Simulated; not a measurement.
# MgBr2: optical response by level, part 2 of 3

How does MgBr2 absorb light if electrons and holes don't interact? Plan: HSE06 for the gap; optics with PBE on 6×6×4; optics with r2SCAN on 6×6×4; optics with PBE and scissors to the HSE06 gap on 6×6×4; optics with PBE with spin-orbit coupling on 6×6×4.

Plane waves, PAW; no local fields, no excitons. Earlier steps stand in the parts before.

## (4) Optics, r2SCAN

The COD entry's cell or inner coordinates are ideal or old and differ from later refinements, so a difference from it is no clean test against experiment.

input.yaml reads:

```yaml
crystal:
  lattice:
    - [3.8272281986, 0.0, 0.0]
    - [-1.9136140993, 3.314476846, 0.0]
    - [0.0, 0.0, 6.270468818]
  atoms:
    - { symbol: Mg, position: [0.0, 0.0, 0.0] }
    - { symbol: Br, position: [0.3333333333, 0.6666666667, 0.2391986156] }
    - { symbol: Br, position: [0.6666666667, 0.3333333333, 0.7608013844] }
kpoints:
  mp_grid: { grid: [6, 6, 4] }
hamiltonian:
  xc: r2scan
scf:
  occupations: { method: fixed }
output:
  optics:
    e_range: [0, 19]
    de: 0.05
    sigma: 0.1
    bands: { spectra_wanted_up_to: 19 }
```

Run with:

```bash
$ dft run input.yaml --threads 4 --pin off --max-ram 3686MiB --backend cpu --events-out ev --progress --plain --runs-dir out
```

Log:

```text
Warning: RAYON_NUM_THREADS=4 ignored (pool sized by the plan → 4); use --threads N
Engine: dft, x86_64-unknown-linux-gnu
Pseudopotentials: kind: paw
Pseudopotential: Mg, paw, valence charge 10, recommended cutoff 500 eV (meta_gga), Mg.paw
Pseudopotential: Br, paw, valence charge 7, recommended cutoff 500 eV (meta_gga), Br.paw
Functional definition: r2SCAN
  parameter k0 = 0.174
  parameter k1 = 0.065
  parameter a1 = 4.9479
  exchange = r2scan_x(k0 = k0, k1 = k1, a1 = a1)
  correlation = r2scan_c
Crystal: 3 atoms, lattice volume = 79.543 Å³
Basis set: ecut = 500 eV, 1985 PW (Γ), exchange–correlation on 120×120×192 points (64 copies of the dense FFT grid, shifted against one another)
Bands: 16, of which v1, the nominal top of the filled ones, is band 12 counted from 1 (11 counted from 0)
Symmetry: 12 space group operations
Space group: P-3m1 (ITA 164), of the structure as read, at distance tolerance 4.3e-5 Å
k-points: 24 of 144
Non-local potential: Mg, projectors of the file, l = 0: 3, l = 1: 2, l = 2: 1
Non-local potential: Br, projectors of the file, l = 0: 2, l = 1: 2, l = 2: 2
PAW form: soft (Blöchl's): semilocal exchange-correlation on the pseudo side does not see the compensation charge
PAW frozen core: Mg, regenerated for the run's functional (the file was generated under x = pbe(κ = 0.804, μ = 0.2195149727645171), c = pbe(β = 0.06672455060314922))
PAW frozen core: Br, regenerated for the run's functional (the file was generated under x = pbe(κ = 0.804, μ = 0.2195149727645171), c = pbe(β = 0.06672455060314922))
PAW one-centre angular grid: Mg, 302 points (default); XC on 224 Gauss nodes
PAW one-centre angular grid: Br, 302 points (default); XC on 160 Gauss nodes
Initial density: superposition of atomic densities (neutral atoms: chi_scale 0, normalization atom), corrected by the library's trained network
Initial wavefunctions: pseudopotential atomic-orbital guess
Functional: x = r2scan, c = r2scan; τ floored in thin density (d = 2e-4 eV/Å³)
SCF iter   1: F=—  HF=-7517.225758 eV  |F-HF|=—  |Δ(HF+E_count)|=         —  Δρ=4.57e-3  dr2=1.83e-2  dr2_τ=7.49e-3  ethr=1.77e-3  ⟨swp⟩=5.8  Hψ=1922  notcnv=0  defer=45
preconditioner: auto → Resta (q_TF=auto, 2.234 Å⁻¹)  ε∞=2.7  [insulator: Δε(μ)=5.191 eV  Ē_g=12.817 eV  n_scr=22 (ndim 8)  ℏωp=16.7 eV  f_vac=0.038  ε∞_Penn≈2.7]
SCF iter   2: F=—  HF=-7517.262004 eV  |F-HF|=—  |Δ(HF+E_count)|=   3.62e-2  Δρ=2.13e-3  dr2=5.31e-3  dr2_τ=8.18e-5  ethr=7.64e-5  ⟨swp⟩=2.0  Hψ=896  notcnv=0  defer=44
SCF iter   3: F=—  HF=-7517.261705 eV  |F-HF|=—  |Δ(HF+E_count)|=   3.00e-4  Δρ=4.92e-4  dr2=1.51e-4  dr2_τ=1.37e-5  ethr=2.21e-5  ⟨swp⟩=2.1  Hψ=574  notcnv=0  defer=45
SCF iter   4: F=—  HF=-7517.261725 eV  |F-HF|=—  |Δ(HF+E_count)|=   2.02e-5  Δρ=1.23e-4  dr2=1.43e-5  dr2_τ=8.74e-7  ethr=6.27e-7  ⟨swp⟩=2.8  Hψ=692  notcnv=0  defer=45
SCF iter   5: F=—  HF=-7517.261727 eV  |F-HF|=—  |Δ(HF+E_count)|=   1.84e-6  Δρ=2.53e-5  dr2=4.40e-7  dr2_τ=2.07e-8  ethr=5.95e-8  ⟨swp⟩=2.4  Hψ=569  notcnv=0  defer=28
SCF iter   6: F=—  HF=-7517.261724 eV  |F-HF|=—  |Δ(HF+E_count)|=   2.17e-6  Δρ=3.31e-6  dr2=7.18e-9  dr2_τ=3.21e-10  ethr=1.84e-9  ⟨swp⟩=2.6  Hψ=669  notcnv=0  defer=3
SCF iter   7: F=—  HF=-7517.261724 eV  |F-HF|=—  |Δ(HF+E_count)|=   6.67e-9  Δρ=6.79e-7  dr2=4.98e-10  dr2_τ=7.65e-12  ethr=2.99e-11  ⟨swp⟩=2.0  Hψ=581  notcnv=0  defer=3
SCF iter   8: F=-7517.261724 eV  HF=-7517.261724 eV  |F-HF|=1.82e-12  |Δ(HF+E_count)|=  3.16e-10  Δρ=6.51e-8  dr2=4.84e-12  dr2_τ=2.09e-13  ethr=1.00e-12  ⟨swp⟩=4.5  Hψ=1878  notcnv=0
SCF 1 converged in 8 iterations: F = -7517.261724 eV  dr2 = 4.84e-12
NSCF: frozen V_eff on 24 k-points
Optics k sum: 0 of 24 k-points
[...]
output.optics: what the bands over the 46 summed would add to eps1, eps2 and the energy-loss function is held between a lower and an upper bound (6 Lanczos steps). eps1, eps2 and their loss function (loss_summed_bands) are given on every row as the summed bands alone make them. Along an axis, on a row where the two bounds hold the loss function to about 1 % of the greater of itself and 0.5 % of |1/eps|, its cell (loss_completed) is given, with the completed eps1 and eps2 that it is formed of (a cell that is left empty reads nan in the table and null in the record). The two bounds hold it so along every axis on all 381 rows up to 19.000 eV. The run works to bound the rows up to 19.000 eV and no higher ones: a peak of the loss function over that energy may be left empty with no warning. To have the run work for it, set output.optics.bands.spectra_wanted_up_to to a higher energy. perfect_screening_sum, loss_f_sum_n_eff and, beside carriers, perfect_screening_limit are those of loss_summed_bands: over the bounded function the two sums would run over rows that are not all bounded, and lack what the bands left out lay past the top of the energy grid. Bounded is said of the bands left out alone, which are those that the basis at basis.ecutwfc holds: it says nothing of that cutoff, of the k-point mesh, of what the sum inside its cells errs by (eps2_relative_error), of the factors of all_electron_strengths, nor of how far the SCF is converged. The bands left out are taken at the k-points, and what their mean over the points' cells stands off that by is in neither bound: the run's estimate of it, which the test of a row counts in, is 0.04 % of |eps| at the most among the values given; where the mean stood off by over 0.5 % the points' spread read 0.1 to 3 times that
SCF converged after 8 iterations
Free energy (F): -7517.261724 eV
Harris-Foulkes:  -7517.261724 eV  (|F-HF|=1.82e-12)
Internal energy: -7517.261724 eV  (E = F + TS)
E sigma→0 (E₀):  -7517.261724 eV
Fermi energy:    2.385433 eV
--- Per-component energies (eV) ---
  E_band       = -425.092107
  E_kinetic    = 345.512464
  E_local      = -2389.361316  (includes V_loc(G=0)·N_el)
  E_nonlocal   = 235.862732
  E_hartree    = 852.499805
  E_xc         = -530.217669
  E_vxc        = -270.301680  (∫ρ·V_xc dr)
  E_paw        = -4837.258018  (= ΣΔE_a)
  E_vpaw       = -65.845923  (= ΣTr[D̂ρ^β])
  E_aug_tail   = -0.000003  (compensation charges beyond the density's cutoff)
  E_vtau       = 14.041939  (kinetic-family band-sum trace: ∫τ·v_τ [+ j·A + Jᵃ·Aᵃ] dr)
  E_ewald      = -1193.957124
  E_core_change = -0.342596  (= ΣΔE_core)
  E_smearing   = -0.000000  (= −TS)
  E_closure    = 0.000000  (closes the sum)
  Σ components = -7517.261724   (vs F -7517.261724, Δ=0.00e0)
--- Band table (eV; the first three rows and the last of 24) ---
  k-point 0: bands = ["-74.7872", "-39.8872", "-39.8855", "-39.8855", "-11.9818", "-11.2719", "-1.0732", "1.7774", "1.7774", "2.2094", "2.2094", "2.3854", "7.5895", "9.0474", "11.9996", "11.9996"]
  k-point 1: bands = ["-74.7872", "-39.8872", "-39.8855", "-39.8855", "-11.9225", "-11.3481", "-0.7569", "1.7940", "1.8139", "1.8139", "2.1705", "2.1705", "8.1558", "9.0962", "11.8971", "11.8971"]
  k-point 2: bands = ["-74.7872", "-39.8872", "-39.8855", "-39.8855", "-11.8423", "-11.4448", "-0.2549", "1.0628", "1.8609", "1.8609", "2.1210", "2.1210", "8.7931", "9.0768", "11.8162", "11.8162"]
  k-point 23: bands = ["-74.7871", "-39.8877", "-39.8877", "-39.8866", "-11.1482", "-11.1482", "-0.6146", "-0.4089", "-0.4089", "0.2597", "1.8168", "1.8168", "9.8553", "10.5683", "10.5683", "12.3709"]
```

It took 10 s on 4 threads of AMD EPYC 9R45 (Zen 5), shared host; peak memory 0.97 GiB.

From the head of optics.tsv:

```
# eps_inf(xx yy zz) = 3.514058 3.514058 3.413992
# eps_inf_bands = all
# eps_inf_summed_bands(xx yy zz) = 3.500360 3.500360 3.399761
# eps_inf_completed(xx yy zz) = 3.514058 3.514058 3.413992
# eps2_relative_error = 0.0007
# eps_inf_relative_error = 0.0039
# f_sum_n_eff(xx yy zz) = 17.423237 17.423237 17.387095 of n_electrons = 24.000000
# n_bands = 46
# n_bands_set_by = photon_energy
# valid_up_to_ev = 30.417086
# least_direct_gap_ev = 5.204035e0 at k(fractional) = 0.000000 0.000000 0.000000, k_point = 0, channel = 0, bands = 11 12 (counted from 0)
```

The dielectric function from optics.tsv (yy equals xx), one row in 18 (narrow peaks fall between the rows):

```
E (eV)  ε₂ xx  ε₂ zz  ε₁ xx  ε₁ zz
  5.05   0.00   0.00   4.84   4.65
  5.95   0.66   0.55   5.82   5.38
  6.85   1.81   2.51   7.32   6.87
  7.75   8.81   4.27   6.56   7.11
  8.65   5.54   6.44   1.83   4.48
  9.55   4.87   5.73   2.34   1.62
 10.45   6.77   8.57  -0.55   0.40
 11.35   3.44   3.13  -2.04  -3.03
 12.25   2.27   1.97  -1.59  -1.39
 13.15   1.95   1.80  -1.13  -1.00
 14.05   1.25   1.45  -0.96  -0.88
 14.95   0.90   0.99  -0.73  -0.66
 15.85   0.63   0.71  -0.25  -0.08
 16.75   0.66   0.89  -0.15  -0.07
 17.65   0.56   0.74   0.02  -0.16
 18.55   0.63   0.52   0.11  -0.04
```

Tallest peaks of ε₂ (mean of the periodic axes): 8.2 at 7.95 eV, 7.2 at 9.95 eV, 7.4 at 10.45 eV.

## (5) Optics, PBE + 1.22 eV scissors

The scissors of 1.223 eV comes from the difference of HSE06 and PBE direct gaps in separate runs.

Changes to input.yaml since step 4:

```diff
@@ -12,3 +12,3 @@
 hamiltonian:
-  xc: r2scan
+  xc: pbe
 scf:
@@ -21 +21,2 @@
     bands: { spectra_wanted_up_to: 19 }
+    scissors: 1.223
```

Run with:

```bash
$ dft run input.yaml --threads 4 --pin off --max-ram 3686MiB --backend cpu --events-out ev --progress --plain --runs-dir out
```

Log:

```text
Warning: RAYON_NUM_THREADS=4 ignored (pool sized by the plan → 4); use --threads N
[... 9 set-up lines as earlier in the session ...]
Crystal: 3 atoms, lattice volume = 79.543 Å³
Basis set: ecut = 420 eV, 1545 PW (Γ)
Bands: 16, of which v1, the nominal top of the filled ones, is band 12 counted from 1 (11 counted from 0)
[... 2 set-up lines as earlier in the session ...]
k-points: 24 of 144
[... 8 set-up lines as earlier in the session ...]
SCF iter   1: F=—  HF=-7494.644886 eV  |F-HF|=—  |Δ(HF+E_count)|=         —  Δρ=4.99e-4  dr2=1.80e-4  ethr=1.77e-3  ⟨swp⟩=5.7  Hψ=1951  notcnv=0  defer=46
preconditioner: auto → Resta (q_TF=auto, 2.234 Å⁻¹)  ε∞=3.0  [insulator: Δε(μ)=4.359 eV  Ē_g=11.924 eV  n_scr=22 (ndim 8)  ℏωp=16.7 eV  f_vac=0.040  ε∞_Penn≈3.0]
SCF iter   2: F=—  HF=-7494.644603 eV  |F-HF|=—  |Δ(HF+E_count)|=   2.83e-4  Δρ=3.22e-4  dr2=7.14e-5  ethr=7.49e-7  ⟨swp⟩=3.1  Hψ=1069  notcnv=0  defer=45
SCF iter   3: F=—  HF=-7494.644643 eV  |F-HF|=—  |Δ(HF+E_count)|=   3.99e-5  Δρ=1.07e-4  dr2=8.18e-6  ethr=2.98e-7  ⟨swp⟩=2.0  Hψ=618  notcnv=0  defer=45
SCF iter   4: F=—  HF=-7494.644645 eV  |F-HF|=—  |Δ(HF+E_count)|=   1.53e-6  Δρ=4.72e-5  dr2=1.31e-6  ethr=3.41e-8  ⟨swp⟩=2.8  Hψ=599  notcnv=0  defer=43
SCF iter   5: F=—  HF=-7494.644645 eV  |F-HF|=—  |Δ(HF+E_count)|=   4.39e-7  Δρ=5.70e-6  dr2=2.32e-8  ethr=5.47e-9  ⟨swp⟩=2.0  Hψ=560  notcnv=0  defer=21
SCF iter   6: F=—  HF=-7494.644645 eV  |F-HF|=—  |Δ(HF+E_count)|=   1.31e-8  Δρ=1.22e-6  dr2=1.62e-9  ethr=9.65e-11  ⟨swp⟩=2.0  Hψ=672  notcnv=0  defer=21
SCF iter   7: F=—  HF=-7494.644645 eV  |F-HF|=—  |Δ(HF+E_count)|=  9.04e-10  Δρ=4.04e-7  dr2=1.31e-10  ethr=6.75e-12  ⟨swp⟩=2.0  Hψ=647  notcnv=0  defer=21
SCF iter   8: F=-7494.644645 eV  HF=-7494.644645 eV  |F-HF|=6.37e-12  |Δ(HF+E_count)|=  1.76e-10  Δρ=1.18e-7  dr2=8.75e-12  ethr=1.00e-12  ⟨swp⟩=5.0  Hψ=1781  notcnv=0
SCF 1 converged in 8 iterations: F = -7494.644645 eV  dr2 = 8.75e-12
NSCF: frozen V_eff on 24 k-points
Optics k sum: 0 of 24 k-points
[...]
output.optics: what the bands over the 44 summed would add to eps1, eps2 and the energy-loss function is held between a lower and an upper bound (6 Lanczos steps). eps1, eps2 and their loss function (loss_summed_bands) are given on every row as the summed bands alone make them. Along an axis, on a row where the two bounds hold the loss function to about 1 % of the greater of itself and 0.5 % of |1/eps|, its cell (loss_completed) is given, with the completed eps1 and eps2 that it is formed of (a cell that is left empty reads nan in the table and null in the record). The two bounds hold it so along every axis on all 381 rows up to 19.000 eV. The run works to bound the rows up to 19.000 eV and no higher ones: a peak of the loss function over that energy may be left empty with no warning. To have the run work for it, set output.optics.bands.spectra_wanted_up_to to a higher energy. perfect_screening_sum, loss_f_sum_n_eff and, beside carriers, perfect_screening_limit are those of loss_summed_bands: over the bounded function the two sums would run over rows that are not all bounded, and lack what the bands left out lay past the top of the energy grid. Bounded is said of the bands left out alone, which are those that the basis at basis.ecutwfc holds: it says nothing of that cutoff, of the k-point mesh, of what the sum inside its cells errs by (eps2_relative_error), of the factors of all_electron_strengths, nor of how far the SCF is converged. The bands left out are taken at the k-points, and what their mean over the points' cells stands off that by is in neither bound: the run's estimate of it, which the test of a row counts in, is 0.04 % of |eps| at the most among the values given; where the mean stood off by over 0.5 % the points' spread read 0.1 to 3 times that
SCF converged after 8 iterations
Free energy (F): -7494.644645 eV
Harris-Foulkes:  -7494.644645 eV  (|F-HF|=6.37e-12)
Internal energy: -7494.644645 eV  (E = F + TS)
E sigma→0 (E₀):  -7494.644645 eV
Fermi energy:    2.766931 eV
--- Per-component energies (eV) ---
  E_band       = -401.417929
  E_kinetic    = 344.506672
  E_local      = -2388.286182  (includes V_loc(G=0)·N_el)
  E_nonlocal   = 236.194877
  E_hartree    = 852.147526
  E_xc         = -559.069111
  E_vxc        = -245.948789  (∫ρ·V_xc dr)
  E_paw        = -4786.181297  (= ΣΔE_a)
  E_vpaw       = -52.179576  (= ΣTr[D̂ρ^β])
  E_aug_tail   = -0.000006  (compensation charges beyond the density's cutoff)
  E_ewald      = -1193.957124
  E_smearing   = -0.000000  (= −TS)
  E_closure    = 0.000000  (closes the sum)
  Σ components = -7494.644645   (vs F -7494.644645, Δ=0.00e0)
--- Band table (eV; the first three rows and the last of 24) ---
  k-point 0: bands = ["-71.5939", "-38.3491", "-38.3463", "-38.3463", "-11.1262", "-10.4475", "-0.6819", "2.1840", "2.1840", "2.5982", "2.5982", "2.7669", "7.1313", "8.6892", "11.6262", "11.6262"]
  k-point 1: bands = ["-71.5939", "-38.3491", "-38.3463", "-38.3463", "-11.0694", "-10.5204", "-0.3816", "2.1633", "2.2199", "2.2199", "2.5601", "2.5601", "7.7046", "8.7257", "11.5292", "11.5292"]
  k-point 2: bands = ["-71.5939", "-38.3491", "-38.3463", "-38.3463", "-10.9925", "-10.6132", "0.0864", "1.4512", "2.2666", "2.2666", "2.5113", "2.5113", "8.3242", "8.6957", "11.4511", "11.4511"]
  k-point 23: bands = ["-71.5938", "-38.3485", "-38.3484", "-38.3484", "-10.3281", "-10.3281", "-0.2462", "0.0072", "0.0072", "0.6666", "2.2160", "2.2160", "9.4244", "10.2212", "10.2212", "12.1925"]
```

Wall time 7.8 s (4 threads of AMD EPYC 9R45 (Zen 5), shared host); peak memory 0.78 GiB.

From the head of optics.tsv:

```
# eps_inf(xx yy zz) = 3.518567 3.518567 3.409439
# eps_inf_bands = all
# eps_inf_summed_bands(xx yy zz) = 3.503403 3.503403 3.393714
# eps_inf_completed(xx yy zz) = 3.518567 3.518567 3.409439
# eps2_relative_error = 0.0007
# eps_inf_relative_error = 0.0039
# f_sum_n_eff(xx yy zz) = 16.449466 16.449466 16.425271 of n_electrons = 24.000000
# n_bands = 44
# n_bands_set_by = photon_energy
# valid_up_to_ev = 29.097636
# least_direct_gap_ev = 4.364373e0 at k(fractional) = 0.000000 0.000000 0.000000, k_point = 0, channel = 0, bands = 11 12 (counted from 0)
```

The dielectric function from optics.tsv (yy equals xx), one row in 7 (narrow peaks fall between the rows):

```tsv
E (eV)	ε₂ xx	ε₂ zz	ε₁ xx	ε₁ zz
5.45	0.00	0.00	5.01	4.80
5.80	0.21	0.36	5.64	5.18
6.15	0.65	0.57	5.85	5.35
6.50	0.90	0.72	6.17	5.66
6.85	1.19	0.88	6.71	6.22
7.20	1.95	2.26	7.37	7.47
7.55	2.33	3.10	8.39	6.14
7.90	6.54	2.97	9.67	6.36
8.25	9.22	4.35	6.49	7.53
8.60	7.94	6.51	1.95	6.37
8.95	6.65	6.75	1.57	4.31
9.30	5.77	7.15	2.12	4.08
9.65	5.51	8.00	1.20	2.32
10.00	4.90	5.70	2.22	1.44
10.35	7.46	7.60	2.10	1.96
10.70	6.96	7.06	0.22	0.82
11.05	6.70	8.25	-1.73	-2.05
11.40	5.25	5.68	-2.65	-4.43
11.75	3.66	3.36	-2.62	-3.70
12.10	2.93	2.27	-2.13	-2.41
12.45	2.63	2.17	-1.82	-1.80
12.80	2.04	1.90	-1.72	-1.56
13.15	1.90	1.66	-1.21	-1.08
13.50	1.97	1.83	-1.19	-1.03
13.85	1.74	1.56	-1.34	-1.10
14.20	1.40	1.54	-1.22	-0.87
14.55	1.21	1.41	-1.04	-1.06
14.90	1.08	1.01	-0.95	-0.83
15.25	0.92	1.00	-0.86	-0.83
15.60	0.74	0.71	-0.73	-0.63
15.95	0.62	0.66	-0.51	-0.33
16.30	0.66	0.76	-0.33	-0.13
16.65	0.67	0.89	-0.27	-0.16
17.00	0.66	0.88	-0.25	-0.18
17.35	0.60	0.83	-0.20	-0.24
17.70	0.54	0.72	-0.11	-0.21
18.05	0.54	0.69	-0.02	-0.19
18.40	0.56	0.60	0.03	-0.16
18.75	0.61	0.54	0.06	-0.12
```

Tallest peaks of ε₂ (mean of the periodic axes): 8.6 at 8.40 eV, 7.7 at 10.40 eV, 7.9 at 10.90 eV.

(Part 2 of 3 ends here.)
